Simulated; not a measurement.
# Pd on Cu (Copper) (111), part 2 of 3

This session takes Cu (Copper) and sets out to find where and how strongly Pd adsorbs.

DFT LDA, scalar-relativistic, plane waves, PAW. The steps go on from the part before.

## 3. Start: Pd, hollow (nearest Cu)

input.yaml reads:

```yaml
crystal:
  lattice:
    - [4.9761055594, 0.0, 0.0]
    - [-1.2440263899, 2.1547169132, 0.0]
    - [0.0, 0.0, 25.0944597634]
  atoms:
    - { symbol: Cu, position: [0.3333333333, 0.3333333333, 0.3387201829] }
    - { symbol: Cu, position: [0.8333333333, 0.3333333333, 0.3387201829] }
    - { symbol: Cu, position: [0.6666666667, 0.6666666667, 0.4196737721] }
    - { symbol: Cu, position: [0.1666666667, 0.6666666667, 0.4196737721] }
    - { symbol: Cu, position: [0.002906975, 0.0067680432, 0.5000992609] }
    - { symbol: Cu, position: [0.502906975, 0.0067680432, 0.5000992609] }
    - { symbol: Cu, position: [0.3369719434, 0.3425274251, 0.5800406621] }
    - { symbol: Cu, position: [0.8369719434, 0.3425274251, 0.5800406621] }
    - { symbol: Pd, position: [0.6703052768, 0.6758607584, 0.6716943586] }
basis:
  ecutwfc: 420
kpoints:
  mp_grid: { grid: [7, 13, 1] }
hamiltonian:
  xc: lda
scf:
  occupations: { method: gaussian, width: 0.1 }
output:
  forces: true
  eigenvalues: true
  write_density: true
  write_potential: true
  elf: true
  volumetric_format: npy
relax:
  adjacent_minimum: "off"
  f_tol: 0.03
  max_steps: 70
  constraints: [{ sites: [0, 1, 2, 3] }]
efield:
  axis: 3
  dipole_correction: true
```

Started as:

```bash
$ dft run input.yaml --threads 2 --pin off --max-ram 5120MiB --backend cpu --events-out ev --progress --plain --runs-dir out
```

Log:

```text
Warning: RAYON_NUM_THREADS=2 ignored (pool sized by the plan → 2); use --threads N
Engine: dft, x86_64-unknown-linux-gnu
Pseudopotentials: kind: paw
Pseudopotential: Cu, paw, valence charge 19, recommended cutoff 420 eV (normal), Cu.paw
Pseudopotential: Pd, paw, valence charge 18, recommended cutoff 420 eV (normal), Pd.paw
Functional definition: SPW92
  exchange = slater_x
  correlation = pw_c
Crystal: 9 atoms, lattice volume = 269.065 Å³
Basis set: ecut = 420 eV, 5193 PW (Γ)
Bands: 102, of which v1, the nominal top of the filled ones, is band 85 counted from 1 (84 counted from 0)
Symmetry: 1 space group operations
Space group: P1 (ITA 1), of the structure as read, at distance tolerance 6.5e-5 Å
k-points: 46 of 91 (time reversal used)
Non-local potential: Cu, projectors of the file, l = 0: 3, l = 1: 2, l = 2: 3, l = 3: 1
Non-local potential: Pd, projectors of the file, l = 0: 2, l = 1: 2, l = 2: 2, l = 3: 1
PAW form: soft (Blöchl's): semilocal exchange-correlation on the pseudo side does not see the compensation charge
PAW frozen core: Cu, regenerated for the run's functional, and the local potential with it (the file was generated under x = pbe(κ = 0.804, μ = 0.2195149727645171), c = pbe(β = 0.06672455060314922))
PAW frozen core: Pd, regenerated for the run's functional, and the local potential with it (the file was generated under x = pbe(κ = 0.804, μ = 0.2195149727645171), c = pbe(β = 0.06672455060314922))
PAW one-centre angular grid: Cu, 590 points (default); XC on 64 Gauss nodes
PAW one-centre angular grid: Pd, 590 points (default); XC on 64 Gauss nodes
Initial density: superposition of atomic densities (neutral atoms: chi_scale 0, normalization atom), corrected by the library's trained network
Initial wavefunctions: pseudopotential atomic-orbital guess
Functional: x = slater, c = lda
SCF iter   1: F=—  HF=-59287.028894 eV  |F-HF|=—  |Δ(HF+E_count)|=         —  Δρ=1.53e-2  dr2=5.27e-1  ethr=1.77e-3  p=0.027 e·Å  D=1.79e-2 V/Å  ΔV_dip=-0.45 eV  dr2_dipole=2.26e-4  V_vac-E_F(+/−)=4.52/4.96 eV  ⟨swp⟩=7.8  Hψ=20335  notcnv=0  defer=204
efield: sawtooth ramp at fractional position 0.9552 (placed from the atoms, in the widest stretch of the axis that holds none; the zero of the levels goes with the place), width 0.1000; the density the first Hamiltonian is built on has a dipole p = 0.027 e·Å; the dipole correction subtracts the counter field D = 1.79e-2 V/Å, which shifts the + side's vacuum level by -0.45 eV against the − side's; the planar-averaged density in the ramp window peaks in size at 7.3e-5 e/Å³
preconditioner: auto → LDOS  [metal: Δε(μ)=0.029 eV  Ē_g=8.378 eV  σ=0.100 eV  W_gap=0.16  n_scr=56 (ndim 8)  ℏωp=22.4 eV  f_vac=0.569  D(μ)=4.84/eV (n_scr^D=32)  β→1.0]
SCF iter   2: F=—  HF=-59287.515807 eV  |F-HF|=—  |Δ(HF+E_count)|=   4.87e-1  Δρ=3.79e-2  dr2=2.44e0  ethr=3.10e-4  p=-0.001 e·Å  D=-9.54e-4 V/Å  ΔV_dip=0.02 eV  dr2_dipole=1.09e-1  V_vac-E_F(+/−)=5.57/5.55 eV  ⟨swp⟩=3.0  Hψ=11782  notcnv=0  defer=500  recentre
SCF iter   3: F=—  HF=-59286.945964 eV  |F-HF|=—  |Δ(HF+E_count)|=   5.70e-1  Δρ=5.45e-3  dr2=4.45e-2  ethr=3.10e-4  p=0.007 e·Å  D=4.95e-3 V/Å  ΔV_dip=-0.12 eV  dr2_dipole=3.05e-3  V_vac-E_F(+/−)=5.04/5.17 eV  ⟨swp⟩=2.7  Hψ=8946  notcnv=0  defer=507
SCF iter   4: F=—  HF=-59286.935538 eV  |F-HF|=—  |Δ(HF+E_count)|=   1.04e-2  Δρ=1.28e-3  dr2=6.70e-3  ethr=2.62e-5  p=0.011 e·Å  D=7.57e-3 V/Å  ΔV_dip=-0.19 eV  dr2_dipole=1.22e-3  V_vac-E_F(+/−)=5.04/5.23 eV  ⟨swp⟩=3.0  Hψ=10339  notcnv=0  defer=505
SCF iter   5: F=—  HF=-59286.935257 eV  |F-HF|=—  |Δ(HF+E_count)|=   2.81e-4  Δρ=6.36e-4  dr2=8.51e-4  ethr=3.94e-6  p=0.010 e·Å  D=6.66e-3 V/Å  ΔV_dip=-0.17 eV  dr2_dipole=4.63e-5  V_vac-E_F(+/−)=5.06/5.23 eV  ⟨swp⟩=2.0  Hψ=5996  notcnv=0  defer=505
SCF iter   6: F=—  HF=-59286.935159 eV  |F-HF|=—  |Δ(HF+E_count)|=   9.78e-5  Δρ=1.94e-4  dr2=3.27e-4  ethr=5.01e-7  p=0.010 e·Å  D=6.71e-3 V/Å  ΔV_dip=-0.17 eV  dr2_dipole=8.58e-5  V_vac-E_F(+/−)=5.07/5.24 eV  ⟨swp⟩=2.0  Hψ=6235  notcnv=0  defer=505
SCF iter   7: F=—  HF=-59286.935186 eV  |F-HF|=—  |Δ(HF+E_count)|=   2.76e-5  Δρ=1.53e-4  dr2=1.65e-4  ethr=1.92e-7  p=0.010 e·Å  D=6.70e-3 V/Å  ΔV_dip=-0.17 eV  dr2_dipole=3.92e-5  V_vac-E_F(+/−)=5.07/5.24 eV  ⟨swp⟩=1.2  Hψ=4230  notcnv=0  defer=505
SCF iter   8: F=—  HF=-59286.935216 eV  |F-HF|=—  |Δ(HF+E_count)|=   2.97e-5  Δρ=9.50e-5  dr2=2.47e-5  ethr=9.69e-8  p=0.010 e·Å  D=6.77e-3 V/Å  ΔV_dip=-0.17 eV  dr2_dipole=1.60e-6  V_vac-E_F(+/−)=5.07/5.24 eV  ⟨swp⟩=1.7  Hψ=5340  notcnv=0  defer=505
SCF iter   9: F=-59286.935217 eV  HF=-59286.935214 eV  |F-HF|=3.10e-6  |Δ(HF+E_count)|=   2.61e-6  Δρ=1.96e-5  dr2=6.09e-7  ethr=1.32e-8  p=0.010 e·Å  D=6.75e-3 V/Å  ΔV_dip=-0.17 eV  dr2_dipole=2.45e-9  V_vac-E_F(+/−)=5.07/5.24 eV  ⟨swp⟩=22.8  Hψ=54266  notcnv=0
SCF 1 converged in 9 iterations: F = -59286.935217 eV  dr2 = 6.09e-7
relax step   1: F+E_penalty+E_count = -59286.93521668 eV  Δ(F+E_penalty+E_count) = +0.000e0 eV  max|allowed force component| = 1.573e0 eV/Å  Δτ_max = 0.0000 Å  (9 SCF iters, dr2 threshold 2.25e-5 eV, accepted)
[... from here on, the SCF cycles and remarks between the steps are left out ...]
relax step   2: F+E_penalty+E_count = -59287.20022513 eV  Δ(F+E_penalty+E_count) = -2.650e-1 eV  max|allowed force component| = 5.543e-1 eV/Å  Δτ_max = 0.1997 Å  (7 SCF iters, dr2 threshold 1.00e-4 eV, accepted)
relax step   3: F+E_penalty+E_count = -59287.22655665 eV  Δ(F+E_penalty+E_count) = -2.633e-2 eV  max|allowed force component| = 2.216e-1 eV/Å  Δτ_max = 0.0941 Å  (6 SCF iters, dr2 threshold 1.92e-5 eV, accepted)
relax step   4: F+E_penalty+E_count = -59287.23675766 eV  Δ(F+E_penalty+E_count) = -1.020e-2 eV  max|allowed force component| = 1.529e-1 eV/Å  Δτ_max = 0.1133 Å  (8 SCF iters, dr2 threshold 6.10e-6 eV, accepted)
relax step   5: F+E_penalty+E_count = -59287.23992879 eV  Δ(F+E_penalty+E_count) = -3.171e-3 eV  max|allowed force component| = 5.947e-2 eV/Å  Δτ_max = 0.1182 Å  (10 SCF iters, dr2 threshold 3.74e-6 eV, accepted)
relax step   6: F+E_penalty+E_count = -59287.24106577 eV  Δ(F+E_penalty+E_count) = -1.137e-3 eV  max|allowed force component| = 1.660e-2 eV/Å  Δτ_max = 0.0820 Å  (11 SCF iters, accepted)
relax step   7: F+E_penalty+E_count = -59287.24144386 eV  Δ(F+E_penalty+E_count) = -3.781e-4 eV  max|allowed force component| = 2.885e-2 eV/Å  Δτ_max = 0.0586 Å  (9 SCF iters, accepted)
relax step   8: F+E_penalty+E_count = -59287.24392528 eV  Δ(F+E_penalty+E_count) = -2.481e-3 eV  max|allowed force component| = 1.056e-1 eV/Å  Δτ_max = 0.1961 Å  (10 SCF iters, accepted)
relax step   9: F+E_penalty+E_count = -59287.24803705 eV  Δ(F+E_penalty+E_count) = -4.112e-3 eV  max|allowed force component| = 8.486e-2 eV/Å  Δτ_max = 0.1607 Å  (7 SCF iters, dr2 threshold 1.12e-5 eV, accepted)
relax step  10: F+E_penalty+E_count = -59287.24936294 eV  Δ(F+E_penalty+E_count) = -1.326e-3 eV  max|allowed force component| = 5.067e-2 eV/Å  Δτ_max = 0.1308 Å  (9 SCF iters, dr2 threshold 4.65e-6 eV, accepted)
relax step  11: F+E_penalty+E_count = -59287.24994815 eV  Δ(F+E_penalty+E_count) = -5.852e-4 eV  max|allowed force component| = 3.891e-2 eV/Å  Δτ_max = 0.0202 Å  (6 SCF iters, dr2 threshold 9.15e-7 eV, accepted)
relax step  12: F+E_penalty+E_count = -59287.25011031 eV  Δ(F+E_penalty+E_count) = -1.622e-4 eV  max|allowed force component| = 1.619e-3 eV/Å  Δτ_max = 0.0101 Å  (7 SCF iters, accepted)
WARN: The output density's exchange-correlation potential varies sharply where the density is thin. Do not read a vacuum level from v_tot or v_xc, or from such a field of the output density. On a cell that repeats whose density bears no net charge and no dipole along the vacuum's axis use v_es (v_loc + v_h of the components); under efield.dipole_correction with no amplitude use v_es + v_field, which holds any external_charges[].barrier, or the levels of the report's work_function block, which leave it out; under a non-zero efield.amplitude the vacuum is tilted and has no level; on a cell that repeats and bears such a dipole with no correction it is tilted too, and efield.dipole_correction with no amplitude gives each side of its ramp a level where efield: is served; in a cell that repeats whose density bears a net charge (total_charge, or a fill off its count) it is curved and has none; of a slab under crystal.periodic whose density bears no net charge use v_es, which has a level on each side, short of where the two are joined; of another it falls or rises all the way out and has none; of a slab beside external_charges read slab_vacuum_level instead, which it has where they leave it neutral. The grid or the basis barely resolves most such structure, and the values can differ between equally converged runs; as a rule a tighter scf.convergence.dr2_threshold does not remove it. Where the density itself ripples (under the LDA too) a higher basis.ecutwfc lessens it. The files hold the spikes' plane waves up to the density's cutoff. Files: v_tot_of_output_density and the like, and their columns of v_z.tsv (output.write_potential); v_xc_of_output_density and the like, and their columns of v_comp_z.tsv (output.write_potential_components). Measured: with its Gaussian average of σ = 0.25 Å subtracted twice, the exchange-correlation potential is over 0.1 eV at 40 of the grid points where the equally averaged density (valence and model cores) is under 1e-3 e/Å³, and 0.134 eV at the most among them, at an averaged density of 1.1e-5 e/Å³. The input density's (outcome.potential() and, of a run that writes arrays, v_tot and v_xc) is over 0.1 eV, so measured, at 78 points of its own thin density, 0.163 eV at the most. See output.write_potential in the manual, Limitations
SCF converged after 7 iterations
Free energy (F): -59287.250110 eV
Harris-Foulkes:  -59287.250110 eV  (|F-HF|=2.79e-8)
Internal energy: -59287.226396 eV  (E = F + TS)
E sigma→0 (E₀):  -59287.238253 eV
Entropy (-TS):   -0.023715 eV (-2.635 meV/atom)
Fermi energy:    3.740308 eV
Dipole field:    D = 0.008743 V/Å  (p = 0.013000 e·Å, saw-weighted, corrected)
Work function:   Φ+ = 5.0502 eV   Φ− = 5.2696 eV
Levels:          The Fermi level and band energies are counted from a zero that moves with the ramp; work functions are not
--- Per-component energies (eV) ---
  E_band       = -5241.752400
  E_kinetic    = 2924.852785
  E_local      = -440249.187665  (includes V_loc(G=0)·N_el)
  E_nonlocal   = 3379.560389
  E_hartree    = 216894.834341
  E_xc         = -880.646182
  E_vxc        = -1136.026651  (∫ρ·V_xc dr)
  E_paw        = -16370.798740  (= ΣΔE_a)
  E_vpaw       = -3951.400166  (= ΣTr[D̂ρ^β])
  E_aug_tail   = 0.002051  (compensation charges beyond the density's cutoff)
  E_efield     = 0.000057  (sawtooth field / dipole correction)
  E_vefield    = 0.865252  (∫n·V_field dr)
  E_ewald      = 175009.878554
  E_core_change = 4.278014  (= ΣΔE_core)
  E_smearing   = -0.023715  (= −TS)
  E_closure    = -0.000000  (closes the sum)
  Σ components = -59287.250110   (vs F -59287.250110, Δ=0.00e0)
--- Forces (eV/Å), atoms counted from 1 ---
  atom   1  Cu     0.00242115    -0.00078072     0.08833594
  atom   2  Cu     0.00596638     0.00044083     0.09131696
  atom   3  Cu    -0.15541312    -0.08813078     0.06913459
  atom   4  Cu     0.14401993     0.08663338    -0.24926275
  atom   5  Cu    -0.00015926    -0.00003085     0.00144356
  atom   6  Cu    -0.00024143    -0.00003279    -0.00159577
  atom   7  Cu     0.00087438     0.00041932    -0.00017615
  atom   8  Cu     0.00161903     0.00098197    -0.00010330
  atom   9  Pd     0.00079722     0.00045519     0.00082729
  max |Σ_I F_I| component: 1.16e-4 eV/Å
--- Band table (eV; the first three rows and the last of 46) ---
  k-point 0: bands = ["-108.2164", "-108.2054", "-108.1622", "-108.0755", "-107.9977", "-107.8580", "-107.8439", "-107.5098", "-79.6905", "-66.0915", "-66.0651", "-66.0311", "-66.0066", "-66.0041", "-65.9845", "-65.9692", "-65.9470", "-65.9388", "-65.8974", "-65.8603", "-65.8549", "-65.8210", "-65.7909", "-65.7798", "-65.7578", "-65.6714", "-65.6462", "-65.6410", "-65.6119", "-65.6004", "-65.3365", "-65.3243", "-65.2906", "-45.5198", "-45.3514", "-45.3203", "-5.7696", "-4.4504", "-2.8724", "-1.9304", "-1.5654", "-1.4286", "-1.1790", "-0.9924", "-0.8462", "-0.7954", "-0.4129", "0.1045", "0.3226", "0.3763", "0.4310", "0.4853", "0.5050", "0.5072", "0.5809", "0.7121", "0.7174", "0.7457", "0.8602", "0.8656", "0.8689", "1.0163", "1.0242", "1.1349", "1.1583", "1.2377", "1.4518", "1.4809", "1.5590", "1.6029", "1.7113", "1.7426", "1.8240", "1.9858", "2.0593", "2.0634", "2.0893", "2.1545", "2.1716", "2.1999", "2.4022", "2.4306", "2.5217", "3.0509", "3.6118", "3.6309", "3.6581", "4.6064", "5.1538", "5.2607", "5.9247", "8.1781", "8.4504", "8.8872", "9.1484", "9.3817", "10.3364", "10.4734", "10.5968", "10.7391", "12.1001", "12.5821"]
[... 3 lines left out ...]
--- Relaxed structure (12 steps of the walk, 12 accepted, 0 SCFs on fresh bases) ---
  F+E_penalty+E_count = -59287.25011031 eV   max|allowed force component| = 1.619e-3 eV/Å
  atoms:
    - { symbol: Cu, position: [0.3333333333, 0.3333333333, 0.3387201829] }
    - { symbol: Cu, position: [0.8333333333, 0.3333333333, 0.3387201829] }
    - { symbol: Cu, position: [0.6666666667000001, 0.6666666667, 0.4196737721] }
    - { symbol: Cu, position: [0.16666666669999997, 0.6666666667, 0.4196737721] }
    - { symbol: Cu, position: [0.002798083780446471, 0.004563262417767118, 0.49755767300761183] }
    - { symbol: Cu, position: [0.49186833625028814, -0.006051081650225464, 0.5042582379177178] }
    - { symbol: Cu, position: [0.3702003152615631, 0.3722401734131997, 0.5953230074073403] }
    - { symbol: Cu, position: [0.8748632809425178, 0.37677777424775233, 0.5748223578359081] }
    - { symbol: Pd, position: [0.8637234215162927, 0.8658509880925206, 0.6586571936140878] }
```

Wall time 32 min (2 threads of Intel Xeon at 2.50GHz (Skylake/Cascade Lake), shared host); peak memory 1.2 GiB.

Relaxation path:

| step | energy from step 1 (eV/cell) | largest force component (eV/Å) |
| --- | --- | --- |
| 1 | 0.0000 | 1.5734 |
| 2 | -0.2650 | 0.5543 |
| 3 | -0.2913 | 0.2216 |
| 4 | -0.3015 | 0.1529 |
| 5 | -0.3047 | 0.0595 |
| 6 | -0.3058 | 0.0166 |
| 7 | -0.3062 | 0.0288 |
| 8 | -0.3087 | 0.1056 |
| 9 | -0.3128 | 0.0849 |
| 10 | -0.3141 | 0.0507 |
| 11 | -0.3147 | 0.0389 |
| 12 | -0.3149 | 0.0016 |

Step 1 is the start.

Atoms 1, 2, 3, 4, counted from 1, stay fixed.

This gives work function 5.05 eV (top face), 5.27 eV (bottom face); dipole along +c 0.013 e·Å per cell.

Plane-averaged electrostatic potential energy of an electron across the slab, counted from the Fermi level:

(z (Å), V (eV)): (2.51, 5.27), (2.79, 5.27), (3.35, 5.27), (3.62, 5.27), (4.18, 5.27), (4.46, 5.27), (5.02, 5.26), (5.30, 5.26), (5.86, 5.22), (6.13, 5.18), (6.41, 5.07), (6.97, 4.42), (7.25, 3.51), (7.81, -3.98), (8.09, -12.49), (8.64, -17.68), (8.92, -12.32), (9.48, -0.24), (9.76, -2.74), (10.32, -17.07), (10.60, -18.51), (10.87, -14.59), (11.43, -0.81), (11.71, -1.47), (12.27, -15.23), (12.55, -18.34), (13.10, -9.20), (13.38, -2.22), (13.94, -4.80), (14.22, -10.16), (14.50, -14.93), (15.06, -11.86), (15.34, -6.54), (15.89, -3.29), (16.17, -6.63), (16.73, -8.14), (17.01, -4.31), (17.57, 3.05), (17.84, 4.13), (18.40, 4.84), (18.68, 4.95), (18.96, 5.00), (19.52, 5.04), (19.80, 5.05), (20.35, 5.05), (20.63, 5.05), (21.19, 5.05), (21.47, 5.05), (22.03, 5.05), (22.31, 5.05)

Density in a lattice plane of the grid's cell (edges 2.49 and 25.09 Å, at 0.864 of the third edge), which holds Cu and Pd.

Values in e/Å³, 12 rows by 6 columns:
```
 0.00  0.00  0.00  0.00  0.00  0.00
 0.00  0.00  0.00  0.00  0.00  0.00
 0.01  0.00  0.00  0.00  0.00  0.01
10.41  2.42  0.49  1.11  7.06 12.83
 0.52  6.45 35.03 17.15  1.46  0.33
 2.68  0.54  0.25  0.33  1.26  4.23
 0.57  0.32  0.26  0.29  0.50  0.84
 0.57  8.05 41.08 17.79  1.45  0.32
 0.01  0.01  0.01  0.01  0.01  0.01
 0.00  0.00 -0.01  0.00  0.00  0.00
 0.00  0.00  0.00  0.00  0.00  0.00
 0.00  0.00  0.00  0.00  0.00  0.00
```
Columns run along the first of these edges and rows up along the second, over one cell in 6 and 12 even steps from the bottom left corner. Atoms in the plane (fractional): Cu at (0.38, 0.57), Pd at (0.87, 0.66).

ELF in the same plane.

Ten even steps from ' ' (0.00) to '@' (0.62):
```
            
            
            
            
            
----::----==
##**--==%%**
--::----::==
----==----==
--::==----==
------------
::--====--::
::==@@**::--
--::::::::--
            
            
            
            
            
            
```
Columns run along the first of these edges and rows up along the second, over one cell in 6 and 20 even steps from the bottom left corner. Atoms in the plane (fractional): Cu at (0.38, 0.57), Pd at (0.87, 0.66).

Both are smooth fields of the valence electrons: close to the nuclei they are not physical.

(Part 2 of 3 ends here.)
